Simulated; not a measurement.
# TiH5: one candidate of a structure search, part 3 of 3

Aim: relax a trial structure of TiH5 and see where it ends.

DFT PBE, scalar-relativistic, plane waves, PAW. The steps go on from the part before.

## Step 4: Spin check on a coarse mesh

The input, input.yaml:

```yaml
crystal:
  lattice:
    - [0.0, 2.4287008413, 2.4287008413]
    - [2.4287008413, 0.0, 2.4287008413]
    - [2.4287008413, 2.4287008413, 0.0]
  atoms:
    - { symbol: Ti, position: [0.0, 0.0, 0.0], spin: 1.0 }
    - { symbol: H, position: [0.75, 0.75, 0.75] }
    - { symbol: H, position: [0.8788657832, 0.3737114056, 0.3737114056] }
    - { symbol: H, position: [0.3737114056, 0.3737114056, 0.3737114056] }
    - { symbol: H, position: [0.3737114056, 0.8788657832, 0.3737114056] }
    - { symbol: H, position: [0.3737114056, 0.3737114056, 0.8788657832] }
basis:
  ecutwfc: 420
kpoints:
  mp_grid: { grid: [6, 6, 6] }
hamiltonian:
  xc: pbe
scf:
  occupations: { method: gaussian, width: 0.1 }
  lower_state_search: "off"
output:
  forces: true
  stress: true
  eigenvalues: true
  populations: true
magnetization:
  spin_polarized: true
```

Run with:

```bash
$ dft run input.yaml --threads 1 --pin off --max-ram 2560MiB --backend cpu --events-out ev --progress --plain --runs-dir out
```

The program printed, shortened:

```text
[...]
SCF converged after 16 iterations
Magnetization: -0.0000 μB (8.5000 up, 8.5000 down)
Absolute magnetization: 0.0000 μB (∫|ρ↑−ρ↓|, with the PAW one-centre terms)
Spin contamination: 0.0000 ħ² per cell (⟨S²⟩ above its minimum at these occupations)
[...]
  k-point 0 ↑: bands = ["-47.0249", "-23.2279", "-23.2279", "-23.2279", "-2.7098", "8.5642", "8.5642", "8.5642", "10.1583", "10.9250", "10.9250", "14.1191", "14.1191", "14.1191", "20.7098"]
[...]
--- Löwdin populations: 6 sites ---
  site symbol       q [e]    m [muB]
     0     Ti     11.4802     0.0000
     1      H      1.0816     0.0000
     2      H      1.0871    -0.0000
     3      H      1.0871    -0.0000
     4      H      1.0871    -0.0000
     5      H      1.0871    -0.0000
  spilling = 0.005290 (of n_electrons = 17.000000)
```

Run time: 2.3 s. Hardware: 1 thread of Intel Xeon Platinum 8488C (Sapphire Rapids), shared host; peak memory 0.34 GiB.

By site:

| atom | Löwdin electrons |
| --- | --- |
| Ti1 | 11.48 |
| H2 | 1.08 |
| H3 | 1.09 |
| H4 | 1.09 |
| H5 | 1.09 |
| H6 | 1.09 |

The same cell is solved with trial moments on Ti. The largest site moment that stays is 0.00 μB and the cell's total 0.00 μB. The workflow keeps spin only above 0.25 μB on a site, so the next run goes without spin.

## Step 5: Final relaxation

The end of the coarse run is made exact in the group found at a tolerance of 0.06 Å and reduced to its primitive cell.

Edit input.yaml of step 4 so:

```diff
@@ -6,3 +6,3 @@
   atoms:
-    - { symbol: Ti, position: [0.0, 0.0, 0.0], spin: 1.0 }
+    - { symbol: Ti, position: [0.0, 0.0, 0.0] }
     - { symbol: H, position: [0.75, 0.75, 0.75] }
@@ -15,3 +15,3 @@
 kpoints:
-  mp_grid: { grid: [6, 6, 6] }
+  mp_grid: { grid: [14, 14, 14] }
 hamiltonian:
@@ -20,3 +20,2 @@
   occupations: { method: gaussian, width: 0.1 }
-  lower_state_search: "off"
 output:
@@ -25,4 +24,10 @@
   eigenvalues: true
-  populations: true
-magnetization:
-  spin_polarized: true
+  write_density: true
+  write_potential: true
+  elf: true
+  volumetric_format: npy
+relax:
+  adjacent_minimum: "off"
+  f_tol: 0.01
+  max_steps: 80
+  cell: { stress_tol: 0.05 }
```

Run with:

```bash
$ dft run input.yaml --threads 1 --pin off --max-ram 2560MiB --backend cpu --events-out ev --progress --plain --runs-dir out
```

The program printed:

```text
Warning: RAYON_NUM_THREADS=1 ignored (pool sized by the plan → 1); use --threads N
Engine: dft, x86_64-unknown-linux-gnu
Pseudopotentials: kind: paw
Pseudopotential: Ti, paw, valence charge 12, recommended cutoff 420 eV (normal), Ti.paw
Pseudopotential: H, paw, valence charge 1, recommended cutoff 420 eV (normal), H.paw
Functional definition: PBE
  parameter kappa = 0.804
  parameter beta = 0.06672455060314922
  exchange = pbe_x(kappa = kappa, mu = beta*pi^2/3)
  correlation = pbe_c(beta = beta)
Crystal: 6 atoms, lattice volume = 28.652 Å³
Basis set: ecut = 420 eV, 537 PW (Γ), exchange–correlation on 48×48×48 points (8 copies of the dense FFT grid, shifted against one another)
Bands: 15, of which v1, the nominal top of the filled ones, is band 9 counted from 1 (8 counted from 0)
Symmetry: 24 space group operations
Space group: F-43m (ITA 216), of the structure as read, at distance tolerance 3.1e-5 Å
k-points: 104 of 2744 (time reversal used)
Non-local potential: Ti, projectors of the file, l = 0: 3, l = 1: 2, l = 2: 3, l = 3: 1
Non-local potential: H, projectors of the file, l = 0: 2, l = 1: 1
PAW form: soft (Blöchl's): semilocal exchange-correlation on the pseudo side does not see the compensation charge
PAW one-centre angular grid: Ti, 590 points (default); XC on 64 Gauss nodes
PAW one-centre angular grid: H, 110 points (default); XC on 64 Gauss nodes
Initial density: superposition of atomic densities (neutral atoms: chi_scale 0, normalization atom), corrected by the library's trained network
Initial wavefunctions: pseudopotential atomic-orbital guess
Functional: x = pbe(κ = 0.804, μ = 0.2195149727645171), c = pbe(β = 0.06672455060314922)
SCF iter   1: F=—  HF=-2577.178310 eV  |F-HF|=—  |Δ(HF+E_count)|=         —  Δρ=3.81e-2  dr2=5.94e-1  ethr=1.77e-3  ⟨swp⟩=4.4  Hψ=7474  notcnv=0
preconditioner: auto → none  [metal: Δε(μ)=0.010 eV  Ē_g=9.127 eV  σ=0.100 eV  W_gap=0.06  n_scr=8 (ndim 8)  ℏωp=20.8 eV  f_vac=0.000  D(μ)=1.31/eV (n_scr^D=14)  sad-step TF]
SCF iter   2: F=—  HF=-2577.123341 eV  |F-HF|=—  |Δ(HF+E_count)|=   5.50e-2  Δρ=2.87e-2  dr2=3.40e-1  ethr=1.77e-3  ⟨swp⟩=1.8  Hψ=2695  notcnv=0  defer=4
SCF iter   3: F=—  HF=-2577.058330 eV  |F-HF|=—  |Δ(HF+E_count)|=   6.50e-2  Δρ=7.67e-3  dr2=2.38e-2  ethr=1.77e-3  ⟨swp⟩=2.0  Hψ=2000  notcnv=0  defer=4
SCF iter   4: F=—  HF=-2577.053757 eV  |F-HF|=—  |Δ(HF+E_count)|=   4.57e-3  Δρ=3.68e-4  dr2=1.42e-5  ethr=1.40e-4  ⟨swp⟩=1.1  Hψ=1506  notcnv=0  defer=10
SCF iter   5: F=—  HF=-2577.053808 eV  |F-HF|=—  |Δ(HF+E_count)|=   5.03e-5  Δρ=7.73e-5  dr2=2.05e-6  ethr=8.34e-8  ⟨swp⟩=2.0  Hψ=2000  notcnv=0  defer=15
SCF iter   6: F=-2577.053807 eV  HF=-2577.053807 eV  |F-HF|=2.38e-8  |Δ(HF+E_count)|=   2.73e-7  Δρ=1.09e-5  dr2=3.79e-8  ethr=5.88e-10  ⟨swp⟩=9.3  Hψ=8918  notcnv=0
SCF 1 converged in 6 iterations: F = -2577.053807 eV  dr2 = 3.79e-8
relax step   1: F+E_penalty+E_count = -2577.05380732 eV  Δ(F+E_penalty+E_count) = +0.000e0 eV  max|allowed force component| = 1.282e-2 eV/Å  Δτ_max = 0.0000 Å  P = -0.040 GPa  Ω = 28.652 Å³  (6 SCF iters, dr2 threshold 1.00e-7 eV, accepted)
Crystal: 6 atoms, lattice volume = 28.485 Å³
Initial density: handed on by an earlier stage of this run
Initial wavefunctions: those handed on with the density
iter 1 solved again at ethr=2.13e-5 eV; its pass at ethr=3.10e-3 eV (dr2=3.62e-3 eV) is discarded
SCF iter   1: F=—  HF=-2577.045853 eV  |F-HF|=—  |Δ(HF+E_count)|=         —  Δρ=3.61e-3  dr2=3.76e-3  ethr=2.13e-5  ⟨swp⟩=1.0  Hψ=7866  notcnv=0
preconditioner: auto → none  [metal: Δε(μ)=0.009 eV  Ē_g=8.894 eV  σ=0.100 eV  W_gap=0.05  n_scr=8 (ndim 8)  ℏωp=20.9 eV  f_vac=0.000  D(μ)=1.57/eV (n_scr^D=14)]
SCF iter   2: F=—  HF=-2577.044971 eV  |F-HF|=—  |Δ(HF+E_count)|=   8.82e-4  Δρ=1.59e-3  dr2=6.22e-4  ethr=2.13e-5  ⟨swp⟩=1.3  Hψ=1690  notcnv=0
SCF iter   3: F=—  HF=-2577.044880 eV  |F-HF|=—  |Δ(HF+E_count)|=   9.14e-5  Δρ=2.70e-4  dr2=1.56e-5  ethr=3.66e-6  ⟨swp⟩=2.0  Hψ=1818  notcnv=0
SCF iter   4: F=—  HF=-2577.044887 eV  |F-HF|=—  |Δ(HF+E_count)|=   7.37e-6  Δρ=2.11e-5  dr2=1.16e-7  ethr=9.19e-8  ⟨swp⟩=1.1  Hψ=1605  notcnv=0
SCF iter   5: F=—  HF=-2577.044886 eV  |F-HF|=—  |Δ(HF+E_count)|=   8.95e-7  Δρ=2.77e-6  dr2=5.39e-10  ethr=6.80e-10  ⟨swp⟩=2.3  Hψ=2078  notcnv=0
SCF iter   6: F=-2577.044886 eV  HF=-2577.044886 eV  |F-HF|=8.69e-11  |Δ(HF+E_count)|=  8.43e-10  Δρ=5.88e-7  dr2=9.44e-11  ethr=3.17e-12  ⟨swp⟩=3.0  Hψ=6074  notcnv=0
SCF 2 converged in 6 iterations: F = -2577.044886 eV  dr2 = 9.44e-11
relax step   2: F+E_penalty+E_count = -2577.04488612 eV  Δ(F+E_penalty+E_count) = +8.921e-3 eV  max|allowed force component| = 9.337e-2 eV/Å  Δτ_max = 0.0326 Å  P = +0.349 GPa  Ω = 28.485 Å³  energy of the carried Pulay correction = +3.536e-4 eV  (6 SCF iters, dr2 threshold 1.03e-8 eV, rejected (line search))
Crystal: 6 atoms, lattice volume = 28.633 Å³
iter 1 solved again at ethr=1.63e-5 eV; its pass at ethr=3.10e-3 eV (dr2=2.77e-3 eV) is discarded
SCF iter   1: F=—  HF=-2577.054756 eV  |F-HF|=—  |Δ(HF+E_count)|=         —  Δρ=3.10e-3  dr2=2.76e-3  ethr=1.63e-5  ⟨swp⟩=1.0  Hψ=7768  notcnv=0
preconditioner: auto → none  [metal: Δε(μ)=0.024 eV  Ē_g=8.855 eV  σ=0.100 eV  W_gap=0.14  n_scr=8 (ndim 8)  ℏωp=20.8 eV  f_vac=0.000  D(μ)=1.48/eV (n_scr^D=14)]
SCF iter   2: F=—  HF=-2577.054078 eV  |F-HF|=—  |Δ(HF+E_count)|=   6.78e-4  Δρ=1.34e-3  dr2=4.30e-4  ethr=1.62e-5  ⟨swp⟩=1.4  Hψ=1755  notcnv=0
SCF iter   3: F=—  HF=-2577.054015 eV  |F-HF|=—  |Δ(HF+E_count)|=   6.35e-5  Δρ=2.27e-4  dr2=1.05e-5  ethr=2.53e-6  ⟨swp⟩=2.1  Hψ=1766  notcnv=0
SCF iter   4: F=—  HF=-2577.054022 eV  |F-HF|=—  |Δ(HF+E_count)|=   7.00e-6  Δρ=1.46e-5  dr2=5.54e-8  ethr=6.17e-8  ⟨swp⟩=1.2  Hψ=1646  notcnv=0
SCF iter   5: F=—  HF=-2577.054022 eV  |F-HF|=—  |Δ(HF+E_count)|=   2.38e-7  Δρ=2.19e-6  dr2=3.37e-10  ethr=3.26e-10  ⟨swp⟩=2.4  Hψ=2139  notcnv=0
SCF iter   6: F=—  HF=-2577.054022 eV  |F-HF|=—  |Δ(HF+E_count)|=  5.33e-10  Δρ=5.35e-7  dr2=7.69e-11  ethr=1.00e-12  ⟨swp⟩=5.0  Hψ=5032  notcnv=0
SCF iter   7: F=-2577.054022 eV  HF=-2577.054022 eV  |F-HF|=0.00e0  |Δ(HF+E_count)|=  1.64e-11  Δρ=4.54e-8  dr2=4.86e-13  ethr=1.00e-12  ⟨swp⟩=4.2  Hψ=4709  notcnv=0
SCF 3 converged in 7 iterations: F = -2577.054022 eV  dr2 = 4.86e-13
relax step   3: F+E_penalty+E_count = -2577.05402192 eV  Δ(F+E_penalty+E_count) = -2.146e-4 eV  max|allowed force component| = 1.697e-4 eV/Å  Δτ_max = 0.0039 Å  P = -0.010 GPa  Ω = 28.633 Å³  energy of the carried Pulay correction = +3.897e-5 eV  (7 SCF iters, accepted)
Initial wavefunctions: pseudopotential atomic-orbital guess (no wavefunctions were taken with the density)
iter 1 solved again at ethr=3.30e-10 eV; its pass at ethr=3.10e-3 eV (dr2=5.60e-8 eV) is discarded
SCF iter   1: F=—  HF=-2577.054009 eV  |F-HF|=—  |Δ(HF+E_count)|=         —  Δρ=8.21e-7  dr2=5.94e-11  ethr=3.30e-10  ⟨swp⟩=3.0  Hψ=11432  notcnv=0
preconditioner: auto → none  [metal: Δε(μ)=0.021 eV  Ē_g=8.863 eV  σ=0.100 eV  W_gap=0.12  n_scr=8 (ndim 8)  ℏωp=20.8 eV  f_vac=0.000  D(μ)=1.48/eV (n_scr^D=14)]
iter 2 did not close the SCF: its close was put off for the readings that it lacked (scf_convergence_deferred on its scf_iter line)
SCF iter   2: F=-2577.054015 eV  HF=-2577.054015 eV  |F-HF|=2.05e-11  |Δ(HF+E_count)|=   6.40e-6  Δρ=3.31e-7  dr2=5.42e-12  ethr=1.00e-12  ⟨swp⟩=2.0  Hψ=2475  notcnv=0
iter 3 did not close the SCF: its close was put off for the readings that it lacked (scf_convergence_deferred on its scf_iter line)
SCF iter   3: F=-2577.054015 eV  HF=-2577.054015 eV  |F-HF|=5.46e-12  |Δ(HF+E_count)|=  1.68e-11  Δρ=1.64e-7  dr2=1.29e-12  ethr=1.00e-12  ⟨swp⟩=1.0  Hψ=1560  notcnv=0
iter 4 did not close the SCF: its close was put off for the readings that it lacked (scf_convergence_deferred on its scf_iter line)
SCF iter   4: F=-2577.054015 eV  HF=-2577.054015 eV  |F-HF|=0.00e0  |Δ(HF+E_count)|=  5.00e-12  Δρ=1.23e-8  dr2=1.62e-14  ethr=1.00e-12  ⟨swp⟩=1.0  Hψ=1560  notcnv=0
iter 5 did not close the SCF: its close was put off for the readings that it lacked (scf_convergence_deferred on its scf_iter line)
SCF iter   5: F=-2577.054015 eV  HF=-2577.054015 eV  |F-HF|=4.55e-13  |Δ(HF+E_count)|=  4.55e-13  Δρ=3.54e-9  dr2=2.99e-15  ethr=1.00e-12  ⟨swp⟩=1.0  Hψ=1560  notcnv=0
SCF iter   6: F=-2577.054015 eV  HF=-2577.054015 eV  |F-HF|=1.82e-12  |Δ(HF+E_count)|=  9.09e-13  Δρ=1.55e-9  dr2=5.62e-16  ethr=1.00e-12  ⟨swp⟩=1.0  Hψ=3540  notcnv=0
SCF 4 converged in 6 iterations: F = -2577.054015 eV  dr2 = 5.62e-16
relax step   4: F+E_penalty+E_count = -2577.05401509 eV  Δ(F+E_penalty+E_count) = +6.833e-6 eV  max|allowed force component| = 1.670e-4 eV/Å  Δτ_max = 0.0000 Å  P = -0.012 GPa  Ω = 28.633 Å³  stress off target by 1.18e-2 GPa  SCF on the basis re-selected at this cell (its energy is not comparable with the rows above)  (6 SCF iters)
basis re-selected at this cell: Δ(F+E_penalty+E_count) = +6.833e-6 eV, ΔP = -0.001 GPa vs the last step (what re-selecting the basis moved, of the pressure what is left beyond the Pulay correction that the steps carried, after the strain that the cell walked since its last selection, with what the two solves' SCF thresholds leave and, on support functions, any second-order correction that the steps lacked; it is no measure of the basis error at this ecutwfc). This SCF's stress stands 1.18e-2 GPa from its target on what of the cell is left free (relax.cell.stress_tol is 5.00e-2 GPa) and its largest allowed force component is 1.67e-4 eV/Å (relax.f_tol is 1.00e-2 eV/Å): within both
SCF converged after 6 iterations
Free energy (F): -2577.054015 eV
Harris-Foulkes:  -2577.054015 eV  (|F-HF|=1.82e-12)
Internal energy: -2577.046614 eV  (E = F + TS)
E sigma→0 (E₀):  -2577.050315 eV
Entropy (-TS):   -0.007401 eV (-1.233 meV/atom)
Fermi energy:    10.293303 eV
--- Per-component energies (eV) ---
  E_band       = -186.384571
  E_kinetic    = 342.223252
  E_local      = -931.958579  (includes V_loc(G=0)·N_el)
  E_nonlocal   = 13.399805
  E_hartree    = 372.848148
  E_xc         = -144.174015
  E_vxc        = -182.781317  (∫ρ·V_xc dr)
  E_paw        = -1049.353419  (= ΣΔE_a)
  E_vpaw       = -172.958729  (= ΣTr[D̂ρ^β])
  E_aug_tail   = -0.005298  (compensation charges beyond the density's cutoff)
  E_ewald      = -1180.026508
  E_smearing   = -0.007401  (= −TS)
  E_closure    = 0.000000  (closes the sum)
  Σ components = -2577.054015   (vs F -2577.054015, Δ=0.00e0)
--- Forces (eV/Å), atoms counted from 1 ---
  atom   1  Ti    -0.00000000    -0.00000000    -0.00000000
  atom   2  H      0.00000000     0.00000000     0.00000000
  atom   3  H     -0.00016700     0.00016700     0.00016700
  atom   4  H     -0.00016700    -0.00016700    -0.00016700
  atom   5  H      0.00016700    -0.00016700     0.00016700
  atom   6  H      0.00016700     0.00016700    -0.00016700
  max |Σ_I F_I| component: 6.26e-17 eV/Å
--- Stress (GPa, compression-positive) ---
       -0.011841      -0.000000      -0.000000
       -0.000000      -0.011841       0.000000
       -0.000000       0.000000      -0.011841
  P = ⅓ Tr σ = -0.0118 GPa (-0.118 kbar)
--- Band table (eV; the first three rows and the last of 104) ---
  k-point 0: bands = ["-47.0353", "-23.2370", "-23.2370", "-23.2370", "-2.7019", "8.5775", "8.5775", "8.5775", "10.1736", "10.9196", "10.9196", "14.1170", "14.1170", "14.1170", "20.7035"]
  k-point 1: bands = ["-47.0343", "-23.2463", "-23.2381", "-23.2381", "-2.5992", "8.0597", "8.5818", "8.5818", "10.5229", "10.8170", "10.8170", "13.9958", "14.3134", "14.3134", "20.9921"]
  k-point 2: bands = ["-47.0317", "-23.2724", "-23.2411", "-23.2411", "-2.2955", "7.0943", "8.5582", "8.5582", "10.6520", "10.6520", "10.8812", "13.8694", "14.7695", "14.7695", "20.9715"]
  k-point 103: bands = ["-47.0102", "-23.3669", "-23.3413", "-23.3018", "2.7229", "2.9184", "4.2464", "7.6851", "10.6118", "11.9718", "12.4046", "12.7770", "13.7245", "15.3868", "20.6850"]
--- Relaxed structure (3 steps of the walk, 2 accepted, 1 SCFs on fresh bases) ---
  F+E_penalty+E_count = -2577.05401509 eV   max|allowed force component| = 1.670e-4 eV/Å   (the final SCF, on the basis selected at the relaxed cell)
  cell:  # Å, volume = 28.6334 Å³
    - [-2.292917414803016e-34, 2.428179272501586, 2.428179272501586]
    - [2.428179272501586, 1.044551266743596e-33, 2.428179272501586]
    - [2.428179272501586, 2.428179272501586, 9.681206862501621e-34]
  atoms:
    - { symbol: Ti, position: [-2.976082669517993e-20, -2.9760826695179906e-20, 5.952165339035985e-20] }
    - { symbol: H, position: [0.75, 0.75, 0.75] }
    - { symbol: H, position: [0.8774599996937369, 0.3741800001020876, 0.3741800001020875] }
    - { symbol: H, position: [0.3741800001020876, 0.3741800001020876, 0.3741800001020876] }
    - { symbol: H, position: [0.3741800001020876, 0.8774599996937369, 0.3741800001020875] }
    - { symbol: H, position: [0.3741800001020876, 0.3741800001020876, 0.8774599996937369] }
```

It took 14 s on 1 thread of Intel Xeon Platinum 8488C (Sapphire Rapids), shared host; peak memory 0.43 GiB.

Relaxation path:

| step | energy from step 1 (eV/cell) | largest force component (eV/Å) | pressure (GPa) | volume (Å³) |
| --- | --- | --- | --- | --- |
| 1 | 0.0000 | 0.0128 | -0.04 | 28.65 |
| 2 | 0.0089 | 0.0934 | 0.35 | 28.48 |
| 3 | -0.0002 | 0.0002 | -0.01 | 28.63 |
| 4 | -0.0002 | 0.0002 | -0.01 | 28.63 |

Step 1 is the start. Step 4 repeats the geometry before it on a plane-wave basis chosen anew for that cell, so its energy need not be comparable with the rows above. Step 2 was tried and not accepted.

Lengths and angles in the start's conventional setting:

|  | before | after | change |
| --- | --- | --- | --- |
| a (Å) | 4.857 | 4.856 | 0.0 % |
| b (Å) | 4.857 | 4.856 | 0.0 % |
| c (Å) | 4.857 | 4.856 | 0.0 % |
| volume (Å³/atom) | 4.78 | 4.77 | -0.1 % |
| shortest distance (Å) | 1.700 | 1.706 | +0.4 % |
| space group (0.01 Å) | F-43m | F-43m | same |

The run keeps the 24 symmetry operations of the start, so it could not have lowered the symmetry.

The maps below are laid out on this run's own conventional cell (a, b, c = 4.856, 4.856, 4.856 Å).

Density in a lattice plane of the grid's cell (edges 4.86 and 4.86 Å, at 0.126 of the third edge), which holds H.

Values in e/Å³, 12 rows by 12 columns:
```
1.79 0.92 0.32 0.37 0.88 0.82 0.29 0.18 0.19 0.20 0.28 0.90
0.38 0.31 0.25 0.36 0.93 0.88 0.31 0.19 0.22 0.26 0.24 0.28
0.25 0.37 0.36 0.29 0.36 0.37 0.25 0.20 0.26 0.34 0.26 0.20
0.31 0.88 0.93 0.36 0.25 0.32 0.38 0.28 0.24 0.26 0.22 0.19
0.29 0.82 0.88 0.37 0.31 0.92 1.78 0.90 0.28 0.20 0.19 0.18
0.23 0.29 0.31 0.25 0.38 1.79 3.53 1.78 0.38 0.25 0.31 0.29
0.29 0.18 0.19 0.20 0.28 0.90 1.79 0.92 0.32 0.37 0.88 0.82
0.31 0.19 0.22 0.26 0.24 0.28 0.38 0.31 0.25 0.36 0.93 0.88
0.25 0.20 0.26 0.34 0.26 0.20 0.25 0.37 0.36 0.29 0.36 0.37
0.38 0.28 0.24 0.26 0.22 0.19 0.31 0.88 0.93 0.36 0.25 0.32
1.78 0.90 0.28 0.20 0.19 0.18 0.29 0.82 0.88 0.37 0.31 0.92
3.53 1.78 0.38 0.25 0.31 0.29 0.23 0.29 0.31 0.25 0.38 1.79
```
Columns run along the first of these edges and rows up along the second, over one cell in 12 and 12 even steps from the bottom left corner. Atoms in the plane (fractional): H at (0.37, 0.87), H at (0.87, 0.37), H at (0.13, 0.63), H at (0.63, 0.13).

ELF in the same plane.

Values, 12 rows by 12 columns:
```
0.49 0.31 0.13 0.59 0.97 0.97 0.50 0.19 0.23 0.20 0.10 0.33
0.14 0.13 0.17 0.56 0.96 0.97 0.62 0.23 0.36 0.48 0.25 0.10
0.30 0.59 0.56 0.35 0.56 0.59 0.30 0.20 0.48 0.69 0.48 0.20
0.62 0.97 0.96 0.56 0.17 0.13 0.14 0.10 0.25 0.48 0.36 0.23
0.50 0.97 0.97 0.59 0.13 0.31 0.50 0.33 0.10 0.20 0.23 0.19
0.23 0.50 0.62 0.30 0.14 0.49 0.62 0.50 0.14 0.30 0.62 0.50
0.50 0.19 0.23 0.20 0.10 0.33 0.49 0.31 0.13 0.59 0.97 0.97
0.62 0.23 0.36 0.48 0.25 0.10 0.14 0.13 0.17 0.56 0.96 0.97
0.30 0.20 0.48 0.69 0.48 0.20 0.30 0.59 0.56 0.35 0.56 0.59
0.14 0.10 0.25 0.48 0.36 0.23 0.62 0.97 0.96 0.56 0.17 0.13
0.50 0.33 0.10 0.20 0.23 0.19 0.50 0.97 0.97 0.59 0.13 0.31
0.62 0.50 0.14 0.30 0.62 0.50 0.23 0.50 0.62 0.30 0.14 0.49
```
Columns run along the first of these edges and rows up along the second, over one cell in 12 and 12 even steps from the bottom left corner. Atoms in the plane (fractional): H at (0.37, 0.87), H at (0.87, 0.37), H at (0.13, 0.63), H at (0.63, 0.13).

Both are smooth fields of the valence electrons: close to the nuclei they are not physical.

Maxima of ELF outside the ion cores: 1.00 at H.

## Step 6: Changed: hubbard.sites [{species: Ti, l: d, u_eff: 5.0}], hubbard.double_counting amf, accuracy medium

Edit input.yaml of step 5 so:

```diff
@@ -18,2 +18,3 @@
   xc: pbe
+  hubbard: { sites: [{ species: Ti, l: d, u_eff: 5.0 }], double_counting: amf }
 scf:
@@ -22,8 +23,4 @@
   forces: true
+  eigenvalues: true
   stress: true
-  eigenvalues: true
-  write_density: true
-  write_potential: true
-  elf: true
-  volumetric_format: npy
 relax:
@@ -33 +30,2 @@
   cell: { stress_tol: 0.05 }
+accuracy: medium
```

Run with:

```bash
$ dft run input.yaml --threads 1 --pin off --max-ram 2560MiB --backend cpu --events-out ev --progress --plain --runs-dir out
```

The program printed, shortened:

```text
Warning: RAYON_NUM_THREADS=1 ignored (pool sized by the plan → 1); use --threads N
Ti: projections on atomic orbitals take those of the free atom [Ne] 3s2 3p6 3d2 4s2, of charge +0.00 (hamiltonian.pseudopotentials.projection_atoms); the dataset's partial waves leave at most 4.1e-7 of an orbital's norm unspanned inside its sphere
[...]
  atoms:
    - { symbol: Ti, position: [-1.6275452098925451e-21, 8.904997362698356e-20, -2.859829440239948e-20] }
    - { symbol: H, position: [0.7500000000000001, 0.7500000000000001, 0.7500000000000001] }
    - { symbol: H, position: [0.8768588928542151, 0.3743803690485949, 0.37438036904859495] }
    - { symbol: H, position: [0.3743803690485949, 0.3743803690485949, 0.3743803690485949] }
    - { symbol: H, position: [0.3743803690485949, 0.8768588928542151, 0.37438036904859495] }
    - { symbol: H, position: [0.3743803690485949, 0.3743803690485949, 0.8768588928542151] }
```

It took 24 s on 1 thread of Intel Xeon Platinum 8488C (Sapphire Rapids), shared host; peak memory 0.42 GiB.

| run | ending | energy change | pressure (GPa) | gap (eV) | force (eV/Å) | cycles | time |
| --- | --- | --- | --- | --- | --- | --- | --- |
| step 5 | converged | 0 | 0.0 | 0.00 | 0.00 | - | 14 s |
| variant | converged | -4.1 meV/atom (U changed: no physical gain or loss) | 0.0 | 0.00 | 0.00 | - | 24 s |

Changing the Hubbard U moves the energy by -4.1 meV/atom. The U term adds an energy of its own, so the shift says nothing about which run is better.

## Step 7: Outcome

What follows sums up all 3 parts. Changes of volume or cell count from the first structure of part 1.

```
                                                              quantity                                                                      value
                                symmetry at the end (tolerance 0.05 Å)                                                space group F-43m (No. 216)
                                                     conventional cell  a = 4.856 Å, b = 4.856 Å, c = 4.856 Å, α = 90.00°, β = 90.00°, γ = 90.00°
                                                                volume                                                               4.77 Å³/atom
energy over the elements (uncorrected; H, N, O, F and Cl as molecules)                                                              +0.33 eV/atom
                                                       gap on the mesh                                                               none (metal)
```

The space group F-43m (No. 216) is kept, and the volume per atom shrinks by 46.7 % from the first guess. With a positive formation energy it can't be a ground state. No finished test with a distortion of lower symmetry is shown, so the end may be a saddle point. Other magnetic orders were not searched.
